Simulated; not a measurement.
# C3H7BF2O: one molecule under many settings

Aim: run C3H7BF2O under a spread of inputs, and see what each costs and gives.

Method: the settings change from run to run; program: unnamed code, Gaussian basis.

## Step 1: The geometry

The structure was relaxed beforehand with PBE0-D4 in a triple-zeta def2 set.

SMILES `CC(C)OB(F)F`, 14 atoms, charge 0, spin multiplicity 1.

Atoms are counted from 1 here; the program's logs count them from 0.

Bond lengths: C1–C2 1.512 Å, C1–H8 1.092 Å, C1–H9 1.092 Å, C1–H10 1.092 Å, C2–C3 1.512 Å, C2–O4 1.434 Å, C2–H11 1.095 Å, C3–H12 1.092 Å, C3–H13 1.092 Å, C3–H14 1.092 Å, O4–B5 1.336 Å, B5–F6 1.322 Å, B5–F7 1.330 Å. Angles: C2–C1–H8 110.3°, C2–C1–H9 110.3°, C2–C1–H10 110.9°, H8–C1–H9 108.5°, H8–C1–H10 108.3°, H9–C1–H10 108.5°, C1–C2–C3 112.9°, C1–C2–O4 108.1°, C1–C2–H11 109.5°, C3–C2–O4 108.0°, C3–C2–H11 109.5°, O4–C2–H11 108.7°, C2–C3–H12 110.3°, C2–C3–H13 110.3°, C2–C3–H14 110.9°, H12–C3–H13 108.5°, H12–C3–H14 108.5°, H13–C3–H14 108.3° and more.

## Step 2: BHLYP/x2c-TZVPPall

Options: relativity set to none.

Input file in.yaml:

```yaml
crystal:
  periodic: [false, false, false]
  atoms:
    - {symbol: C, position_ang: [-1.375291, -0.614398, -0.503880]}
    - {symbol: C, position_ang: [-0.120491, -0.163992, 0.209000]}
    - {symbol: C, position_ang: [0.912015, -1.261405, 0.331996]}
    - {symbol: O, position_ang: [0.459179, 0.909026, -0.546158]}
    - {symbol: B, position_ang: [0.622657, 2.141685, -0.057307]}
    - {symbol: F, position_ang: [1.165207, 3.074460, -0.821259]}
    - {symbol: F, position_ang: [0.264862, 2.490360, 1.174940]}
    - {symbol: H, position_ang: [-1.845346, -1.435978, 0.040616]}
    - {symbol: H, position_ang: [-1.135394, -0.958554, -1.512426]}
    - {symbol: H, position_ang: [-2.095189, 0.202579, -0.579728]}
    - {symbol: H, position_ang: [-0.379229, 0.208783, 1.205429]}
    - {symbol: H, position_ang: [1.203212, -1.620528, -0.657648]}
    - {symbol: H, position_ang: [0.505762, -2.100801, 0.900149]}
    - {symbol: H, position_ang: [1.805246, -0.900537, 0.845175]}
basis:
  gaussian: {orbitals: x2c-TZVPPall}
hamiltonian: {xc: {name: BHLYP}, pseudopotentials: {relativity: none}}
```

On the command line:

```sh
$ dft run in.yaml --threads 4 --pin off --events-out ev --progress --plain --max-ram 11315MiB
```

What it wrote:

```text
Functional definition: BHLYP
  name "BHLYP"
  cite "Becke, J. Chem. Phys. 98, 1372 (1993) doi:10.1063/1.464304"
  cite "Becke, Phys. Rev. A 38, 3098 (1988) doi:10.1103/PhysRevA.38.3098"
  cite "Lee, Yang & Parr, Phys. Rev. B 37, 785 (1988) doi:10.1103/PhysRevB.37.785"
  parameter a = 0.5
  exchange = (1 - a)*b88_x + a*exact_x
  correlation = lyp_c
1813 factors; their error is unknown
mean field evaluation 1: about -11378.5531 eV, gradient 6.6e1 eV
mean field evaluation 2: about -11379.6536 eV, gradient 6.3e1 eV
mean field evaluation 4: about -11386.4532 eV, gradient 2.7e0 eV
mean field evaluation 8: about -11386.4675 eV, gradient 3.1e-2 eV
mean field evaluation 16: about -11386.5249 eV, gradient 1.6e-4 eV
mean field -11386.52487809 eV, -418.4470712062 hartree, gradient 4.1e-5 eV, S^2 0.000000; 0 other end points of the search recorded, 0 dependent functions left out
reference -11386.52507980 eV, -418.4470786187 hartree; 28, 28 occupied and 287, 287 virtual orbitals, 1813 factors
WARN: the results are in doubt because the basis set is contracted for relativity, which is off
Total energy: -11386.52507980 eV, -418.4470786187 hartree
In doubt: the basis set is contracted for relativity, which is off
```

Wall time 4 s (4 threads of Arm Neoverse V1, shared host); peak memory 0.74 GiB.

## Step 3: SVWN5/def2-TZVPD

Set apart from the defaults: a point charge of 1.00 e beside it.

in.yaml, as its differences from that of step 2:

```diff
@@ -18,3 +18,3 @@
 basis:
-  gaussian: {orbitals: x2c-TZVPPall}
-hamiltonian: {xc: {name: BHLYP}, pseudopotentials: {relativity: none}}
+  gaussian: {orbitals: def2-TZVPD, point_charges: [{charge: 1.00, position_ang: [5.709, -0.514, 0.125]}]}
+hamiltonian: {xc: {name: SVWN5}}
```

Launched as before.

What it wrote:

```text
Functional definition: SVWN5
  name "SVWN5"
  cite "Dirac, Proc. Camb. Phil. Soc. 26, 376 (1930) doi:10.1017/S0305004100016108"
  cite "Slater, Phys. Rev. 81, 385 (1951) doi:10.1103/PhysRev.81.385"
  cite "Vosko, Wilk & Nusair, Can. J. Phys. 58, 1200 (1980) doi:10.1139/p80-159"
  exchange = slater_x
  correlation = vwn5_c
1622 factors; their error is unknown
mean field evaluation 1: about -11288.0460 eV, gradient 9.3e1 eV
mean field evaluation 2: about -11243.9213 eV, gradient 1.7e2 eV
mean field evaluation 4: about -11305.2190 eV, gradient 1.6e1 eV
mean field evaluation 8: about -11305.6383 eV, gradient 3.7e-1 eV
mean field evaluation 16: about -11305.5917 eV, gradient 7.2e-4 eV
mean field -11305.59168881 eV, -415.4728313586 hartree, gradient 6.2e-5 eV, S^2 0.000000; 0 other end points of the search recorded, 0 dependent functions left out
reference -11305.59175309 eV, -415.4728337206 hartree; 28, 28 occupied and 303, 303 virtual orbitals, 1622 factors
Total energy: -11305.59175309 eV, -415.4728337206 hartree
```

Run time: 2.5 s. Hardware: 4 threads of Arm Neoverse V1, shared host; peak memory 0.52 GiB.

## Step 4: r2SCAN0/cc-pVTZ-DK

This run has charge +1, multiplicity 2, high accuracy.

in.yaml, as its differences from that of step 3:

```diff
@@ -18,3 +18,7 @@
 basis:
-  gaussian: {orbitals: def2-TZVPD, point_charges: [{charge: 1.00, position_ang: [5.709, -0.514, 0.125]}]}
-hamiltonian: {xc: {name: SVWN5}}
+  gaussian: {orbitals: cc-pVTZ-DK}
+total_charge: 1
+magnetization: {spin_polarized: true, initial_magnetization: 1}
+hamiltonian: {xc: {name: r2SCAN0}}
+accuracy: high
+output: {forces: true}
```

Same command.

What it wrote, shortened:

```text
Functional definition: r2SCAN0
  name "r2SCAN0"
  cite "Bursch, Neugebauer, Ehlert & Grimme, J. Chem. Phys. 156, 134105 (2022) doi:10.1063/5.0086040"
  cite "Furness, Kaplan, Ning, Perdew & Sun, J. Phys. Chem. Lett. 11, 8208 (2020) doi:10.1021/acs.jpclett.0c02405"
  cite "Furness, Kaplan, Ning, Perdew & Sun, J. Phys. Chem. Lett. 11, 9248 (2020) doi:10.1021/acs.jpclett.0c03077"
  parent r2scan
[...]
5609 factors; integrals over basis functions are off by at most 1.8e-8 eV
[...]
mean field -11380.99991204 eV, -418.2440324485 hartree, gradient 9.9e-8 eV, S^2 0.757176; 4 other end points of the search recorded, 0 dependent functions left out
[...]
reference -11380.99991438 eV, -418.2440325347 hartree; 28, 27 occupied and 280, 281 virtual orbitals, 5609 factors
Total energy: -11380.99991438 eV, -418.2440325347 hartree
Relativity: scalar
[...]
Atom 4 at     0.622657     2.141685    -0.057307 Å, force     0.860347     5.511892     1.834748 eV/Å
Atom 5 at     1.165207     3.074460    -0.821259 Å, force    -0.666454    -1.582475     0.607802 eV/Å
Atom 6 at     0.264862     2.490360     1.174940 Å, force     0.235320    -0.998412    -1.392623 eV/Å
Atom 7 at    -1.845346    -1.435978     0.040616 Å, force     0.507306     0.077150     0.203868 eV/Å
Atom 8 at    -1.135394    -0.958554    -1.512426 Å, force    -0.160520     0.013072     0.174046 eV/Å
Atom 9 at    -2.095189     0.202579    -0.579728 Å, force     0.395191     0.169493     0.163956 eV/Å
Atom 10 at    -0.379229     0.208783     1.205429 Å, force     0.124050     0.106044    -0.292010 eV/Å
Atom 11 at     1.203212    -1.620528    -0.657648 Å, force     0.011782    -0.039270     0.236101 eV/Å
Atom 12 at     0.505762    -2.100801     0.900149 Å, force    -0.411882     0.334598    -0.135875 eV/Å
Atom 13 at     1.805246    -0.900537     0.845175 Å, force    -0.272864     0.361465    -0.082462 eV/Å
Dipole moment:    -0.343770    -1.149414     0.056627 e Å
```

It took 87 s on 4 threads of Arm Neoverse V1, shared host; peak memory 3.6 GiB.

Largest force 5.873 eV/Å, ⟨S²⟩ 0.757.

## Step 5: HF/pcseg-2

Set apart from the defaults: coordinates scaled by 1.05, high accuracy.

Input file in.yaml:

```yaml
crystal:
  periodic: [false, false, false]
  atoms:
    - {symbol: C, position_ang: [-1.444055, -0.645118, -0.529074]}
    - {symbol: C, position_ang: [-0.126516, -0.172192, 0.219450]}
    - {symbol: C, position_ang: [0.957616, -1.324475, 0.348596]}
    - {symbol: O, position_ang: [0.482138, 0.954477, -0.573466]}
    - {symbol: B, position_ang: [0.653790, 2.248770, -0.060173]}
    - {symbol: F, position_ang: [1.223467, 3.228183, -0.862322]}
    - {symbol: F, position_ang: [0.278105, 2.614878, 1.233687]}
    - {symbol: H, position_ang: [-1.937614, -1.507777, 0.042647]}
    - {symbol: H, position_ang: [-1.192163, -1.006481, -1.588047]}
    - {symbol: H, position_ang: [-2.199948, 0.212708, -0.608714]}
    - {symbol: H, position_ang: [-0.398190, 0.219223, 1.265701]}
    - {symbol: H, position_ang: [1.263372, -1.701555, -0.690530]}
    - {symbol: H, position_ang: [0.531050, -2.205841, 0.945157]}
    - {symbol: H, position_ang: [1.895508, -0.945564, 0.887434]}
basis:
  gaussian: {orbitals: pcseg-2}
hamiltonian: {xc: {name: HF}}
accuracy: high
```

The command is unchanged.

What it wrote:

```text
Functional definition: HF
  name "HF"
  cite "Fock, Z. Phys. 61, 126 (1930) doi:10.1007/BF01340294"
  parent pbe
  exchange = exact_x
  correlation = 0
5747 factors; integrals over basis functions are off by at most 1.8e-8 eV
mean field evaluation 1: about -11325.6291 eV, gradient 4.9e1 eV
mean field evaluation 2: about -11325.8363 eV, gradient 4.9e1 eV
mean field evaluation 4: about -11331.0059 eV, gradient 4.6e0 eV
mean field evaluation 8: about -11331.0771 eV, gradient 3.2e-1 eV
mean field evaluation 16: about -11331.0774 eV, gradient 2.2e-8 eV
mean field -11331.07738211 eV, -416.4094133124 hartree, gradient 2.1e-8 eV, S^2 0.000000; 0 other end points of the search recorded, 0 dependent functions left out
reference -11331.07738211 eV, -416.4094133124 hartree; 28, 28 occupied and 280, 280 virtual orbitals, 5747 factors
Total energy: -11331.07738211 eV, -416.4094133124 hartree
```

Run time: 23 s. Hardware: 4 threads of Arm Neoverse V1, shared host; peak memory 3 GiB.

## Step 6: SPW92/aug-pcseg-2

Options: a grid of angular degree 11.

Input file in.yaml:

```yaml
crystal:
  periodic: [false, false, false]
  atoms:
    - {symbol: C, position_ang: [-1.375291, -0.614398, -0.503880]}
    - {symbol: C, position_ang: [-0.120491, -0.163992, 0.209000]}
    - {symbol: C, position_ang: [0.912015, -1.261405, 0.331996]}
    - {symbol: O, position_ang: [0.459179, 0.909026, -0.546158]}
    - {symbol: B, position_ang: [0.622657, 2.141685, -0.057307]}
    - {symbol: F, position_ang: [1.165207, 3.074460, -0.821259]}
    - {symbol: F, position_ang: [0.264862, 2.490360, 1.174940]}
    - {symbol: H, position_ang: [-1.845346, -1.435978, 0.040616]}
    - {symbol: H, position_ang: [-1.135394, -0.958554, -1.512426]}
    - {symbol: H, position_ang: [-2.095189, 0.202579, -0.579728]}
    - {symbol: H, position_ang: [-0.379229, 0.208783, 1.205429]}
    - {symbol: H, position_ang: [1.203212, -1.620528, -0.657648]}
    - {symbol: H, position_ang: [0.505762, -2.100801, 0.900149]}
    - {symbol: H, position_ang: [1.805246, -0.900537, 0.845175]}
basis:
  gaussian: {orbitals: aug-pcseg-2, final_grid: {core_spheres: 5, valence_spheres: 4, degree: 11}}
hamiltonian: {xc: {name: SPW92}}
```

The command is unchanged.

What it wrote:

```text
Functional definition: SPW92
  name "SPW92"
  cite "Dirac, Proc. Camb. Phil. Soc. 26, 376 (1930) doi:10.1017/S0305004100016108"
  cite "Slater, Phys. Rev. 81, 385 (1951) doi:10.1103/PhysRev.81.385"
  cite "Perdew & Wang, Phys. Rev. B 45, 13244 (1992) doi:10.1103/PhysRevB.45.13244"
  exchange = slater_x
  correlation = pw_c
1824 factors; their error is unknown
mean field evaluation 1: about -11285.2854 eV, gradient 9.8e1 eV
mean field evaluation 2: about -11237.8609 eV, gradient 1.7e2 eV
mean field evaluation 4: about -11304.6191 eV, gradient 1.8e1 eV
mean field evaluation 8: about -11305.1130 eV, gradient 1.1e-1 eV
mean field -11305.07354689 eV, -415.4537899941 hartree, gradient 1.2e-5 eV, S^2 0.000000; 0 other end points of the search recorded, 0 dependent functions left out
reference -11305.07362475 eV, -415.4537928556 hartree; 28, 28 occupied and 455, 455 virtual orbitals, 1824 factors
Total energy: -11305.07362475 eV, -415.4537928556 hartree
```

It took 11 s on 4 threads of Arm Neoverse V1, shared host; peak memory 2.7 GiB.

## Step 7: RPA/6-31G

Set apart from the defaults: charge -1, multiplicity 2, a point charge of -1.00 e beside it, correlated electrons set to all.

in.yaml, as its differences from that of step 6:

```diff
@@ -18,3 +18,6 @@
 basis:
-  gaussian: {orbitals: aug-pcseg-2, final_grid: {core_spheres: 5, valence_spheres: 4, degree: 11}}
-hamiltonian: {xc: {name: SPW92}}
+  gaussian: {orbitals: 6-31G, point_charges: [{charge: -1.00, position_ang: [5.335, 0.785, 0.957]}]}
+total_charge: -1
+magnetization: {spin_polarized: true, initial_magnetization: 1}
+hamiltonian: {xc: {name: HF}}
+correlation: {method: rpa, electrons: all}
```

Same command.

What it wrote:

```text
Functional definition: HF
  name "HF"
  cite "Fock, Z. Phys. 61, 126 (1930) doi:10.1007/BF01340294"
  parent pbe
  exchange = exact_x
  correlation = 0
956 factors; integrals over basis functions are off by at most 1.8e-4 eV
mean field evaluation 1: about -11312.3023 eV, gradient 2.4e1 eV
mean field evaluation 2: about -11312.3109 eV, gradient 2.4e1 eV
mean field evaluation 4: about -11315.8485 eV, gradient 2.4e0 eV
mean field evaluation 8: about -11315.9234 eV, gradient 3.1e-1 eV
mean field evaluation 16: about -11315.9445 eV, gradient 3.6e-1 eV
mean field evaluation 32: about -11315.6520 eV, gradient 5.0e0 eV
mean field -11316.37651968 eV, -415.8691665828 hartree, gradient 3.0e-6 eV, S^2 0.754820; 5 other end points of the search recorded, 0 dependent functions left out
reference -11316.37651968 eV, -415.8691665828 hartree; 29, 28 occupied and 48, 49 virtual orbitals, 956 factors
Total energy: -11336.75536710 eV, -416.6180754123 hartree
```

It took 2.1 s on 4 threads of Arm Neoverse V1, shared host.

⟨S²⟩ 0.755.

## Step 8: PBEsol/def2-TZVPP

Options: multiplicity 3.

in.yaml, as its differences from that of step 7:

```diff
@@ -18,6 +18,4 @@
 basis:
-  gaussian: {orbitals: 6-31G, point_charges: [{charge: -1.00, position_ang: [5.335, 0.785, 0.957]}]}
-total_charge: -1
-magnetization: {spin_polarized: true, initial_magnetization: 1}
-hamiltonian: {xc: {name: HF}}
-correlation: {method: rpa, electrons: all}
+  gaussian: {orbitals: def2-TZVPP}
+magnetization: {spin_polarized: true, initial_magnetization: 2}
+hamiltonian: {xc: {name: PBEsol}}
```

The command is unchanged.

What it wrote, shortened:

```text
Functional definition: PBEsol
  name "PBEsol"
  cite "Perdew et al., Phys. Rev. Lett. 100, 136406 (2008) doi:10.1103/PhysRevLett.100.136406"
  cite "Perdew, Burke & Ernzerhof, Phys. Rev. Lett. 77, 3865 (1996) doi:10.1103/PhysRevLett.77.3865"
  parent pbesol
[...]
1585 factors; their error is unknown
[...]
mean field -11331.09139543 eV, -416.4099282924 hartree, gradient 5.8e-6 eV, S^2 2.001568; 10 other end points of the search recorded, 0 dependent functions left out
reference -11331.09145361 eV, -416.4099304305 hartree; 29, 27 occupied and 286, 288 virtual orbitals, 1585 factors
Total energy: -11331.09145361 eV, -416.4099304305 hartree
```

Wall time 36 s (4 threads of Arm Neoverse V1, shared host); peak memory 1.4 GiB.

⟨S²⟩ 2.002.

## Step 9: HSE06/6-31G

Set apart from the defaults: D3(BJ) with three-body dispersion.

in.yaml, as its differences from that of step 8:

```diff
@@ -18,4 +18,3 @@
 basis:
-  gaussian: {orbitals: def2-TZVPP}
-magnetization: {spin_polarized: true, initial_magnetization: 2}
-hamiltonian: {xc: {name: PBEsol}}
+  gaussian: {orbitals: 6-31G}
+hamiltonian: {xc: {name: HSE06}, dispersion: d3bjatm}
```

Same command.

What it wrote, shortened:

```text
Functional definition: HSE06
  name "HSE06"
  cite "Heyd, Scuseria & Ernzerhof, J. Chem. Phys. 118, 8207 (2003) doi:10.1063/1.1564060"
  cite "Krukau, Vydrov, Izmaylov & Scuseria, J. Chem. Phys. 125, 224106 (2006) doi:10.1063/1.2404663"
  cite "Heyd & Scuseria, J. Chem. Phys. 120, 7274 (2004) doi:10.1063/1.1668634"
  cite "Ernzerhof & Perdew, J. Chem. Phys. 109, 3313 (1998) doi:10.1063/1.476928"
  cite "Perdew, Burke & Ernzerhof, Phys. Rev. Lett. 77, 3865 (1996) doi:10.1103/PhysRevLett.77.3865"
  parent pbe
[...]
  # The whole range is PBE's own exchange, as in plane waves. The composition of these papers is wPBEh.
[...]
956 factors; integrals over basis functions are off by at most 1.8e-4 eV
131 factors; integrals over basis functions are off by at most 2.0e-7 eV
[...]
mean field -11371.22603415 eV, -417.8848490613 hartree, gradient 3.1e-5 eV, S^2 0.000000; 0 other end points of the search recorded, 0 dependent functions left out
reference -11371.22605847 eV, -417.8848499550 hartree; 28, 28 occupied and 49, 49 virtual orbitals, 956 factors
Total energy: -11371.39112188 eV, -417.8909159234 hartree
```

Run time: 1.2 s. Hardware: 4 threads of Arm Neoverse V1, shared host.

## Step 10: wB97M-V/def2-SVP

in.yaml, as its differences from that of step 9:

```diff
@@ -18,3 +18,3 @@
 basis:
-  gaussian: {orbitals: 6-31G}
-hamiltonian: {xc: {name: HSE06}, dispersion: d3bjatm}
+  gaussian: {orbitals: def2-SVP}
+hamiltonian: {xc: {name: wB97M-V}}
```

Same command.

What it wrote, shortened:

```text
Functional definition: wB97M-V
  name "wB97M-V"
  cite "Mardirossian & Head-Gordon, J. Chem. Phys. 144, 214110 (2016) doi:10.1063/1.4952647"
  cite "Becke, J. Chem. Phys. 107, 8554 (1997) doi:10.1063/1.475007"
  cite "Vydrov & Van Voorhis, J. Chem. Phys. 133, 244103 (2010) doi:10.1063/1.3521275"
  # Of w^i u^j: cxij and so on, Table III.
[...]
  gx(w, u) = 1 - cx + cx01*u + cx10*w
  gss(w, u) = css00 + css04*u^4 + css10*w + css20*w^2 + css43*w^4*u^3
  gos(w, u) = cos00 + cos10*w + (cos20 + cos21*u)*w^2 + (cos60 + cos61*u)*w^6
[...]
      + integral(e_c_pw_mod_opposite_spin*gos(b97_w_opposite, b97_u_opposite)) + vv10(b, c)
1473 factors; their error is unknown
342 factors; integrals over basis functions are off by at most 6.5e-6 eV
[...]
mean field -11374.59258966 eV, -418.0085676941 hartree, gradient 1.5e-5 eV, S^2 0.000000; 0 other end points of the search recorded, 0 dependent functions left out
reference -11374.59263467 eV, -418.0085693484 hartree; 28, 28 occupied and 105, 105 virtual orbitals, 1473 factors
Total energy: -11374.59263467 eV, -418.0085693484 hartree
```

It took 6 s on 4 threads of Arm Neoverse V1, shared host; peak memory 0.38 GiB.

## Step 11: All runs side by side

```
             level  charge  multiplicity               geometry  functions  energy (eV)   time
BHLYP/x2c-TZVPPall       0             1                relaxed        315   -11386.525    4 s
  SVWN5/def2-TZVPD       0             1  relaxed, point charge        331   -11305.592  2.5 s
r2SCAN0/cc-pVTZ-DK       1             2                relaxed        308   -11381.000   87 s
        HF/pcseg-2       0             1                 scaled        308   -11331.077   23 s
 SPW92/aug-pcseg-2       0             1                relaxed        483   -11305.074   11 s
         RPA/6-31G      -1             2  relaxed, point charge         77   -11336.755  2.1 s
 PBEsol/def2-TZVPP       0             3                relaxed        315   -11331.091   36 s
       HSE06/6-31G       0             1                relaxed         77   -11371.391  1.2 s
  wB97M-V/def2-SVP       0             1                relaxed        133   -11374.593    6 s
```

## Step 12: Results

| quantity | value |
| --- | --- |
| runs | 9 |
| quickest | HSE06/6-31G, 1.2 s |
| slowest | r2SCAN0/cc-pVTZ-DK, 87 s |
| spread of total energies, same state and geometry | 81.5 eV |

What this shows: r2SCAN0/cc-pVTZ-DK took 70 times as long as HSE06/6-31G. The jobs differ in tasks and options as well as level. Total energies at one charge and spin differ by 81 eV between levels, so only differences within one level mean anything.
